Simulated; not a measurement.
# Cd3Ag: the cost of one run

Program: an electronic-structure code. These are calculated values, not measurements.

## Step 1: The system as given

Symmetry: P-6m2, No. 187, hexagonal system. The conventional cell has a = 3.105 Å, b = 3.105 Å, c = 9.646 Å, α = 90.00°, β = 90.00°, γ = 120.00°. Cd (site symmetry -6m2) has 12 Cd at 3.10 to 3.11 Å as nearest neighbours. Around Cd (site symmetry 3m) lie 3 Ag at 2.91 Å and 9 Cd at 3.10 to 3.11 Å. Around Ag (site symmetry -6m2) lie 6 Cd at 2.91 Å and 6 Ag at 3.11 Å.

Coordinates:

```
CELL_PARAMETERS angstrom
3.10501 0.00000 0.00000
-1.55251 2.68902 0.00000
0.00000 0.00000 9.64634
ATOMIC_POSITIONS crystal
Cd 0.00000 0.00000 0.50000
Cd 0.66667 0.33333 0.23781
Cd 0.66667 0.33333 0.76219
Ag 0.00000 0.00000 0.00000
```

The structure comes from the Materials Project (structure only).

## Step 2: Functional and cell changed: LDA

What differs from the listed cell: strain xx, yy, zz, yz, xz, xy = +4.6, +4.6, +4.6, +0.0, +0.0, +0.0 %.

Contents of input.yaml:

```yaml
crystal:
  lattice:
    - [3.2489003424, 0.0, 0.0]
    - [-1.6244501712, 2.8136302309, 0.0]
    - [0.0, 0.0, 10.0933521071]
  atoms:
    - { symbol: Cd, position: [0.0, 0.0, 0.5] }
    - { symbol: Cd, position: [0.66666667, 0.33333333, 0.23780994] }
    - { symbol: Cd, position: [0.66666667, 0.33333333, 0.76219006] }
    - { symbol: Ag, position: [0.0, 0.0, 0.0] }
basis:
  ecutwfc: 420
kpoints:
  mp_grid: { grid: [15, 15, 6] }
hamiltonian:
  xc: lda
scf:
  occupations: { method: gaussian, width: 0.1 }
output:
  forces: true
  stress: true
  eigenvalues: true
  populations: true
```

Command:

```
dft run input.yaml --threads 1 --pin off --max-ram 1331MiB --backend cpu --events-out ev --progress --plain --runs-dir out
```

Q: Estimate wall time and peak memory on 1 thread of an x86-64 CPU, shared host.

About 72 s, with a peak of 0.57 GiB.
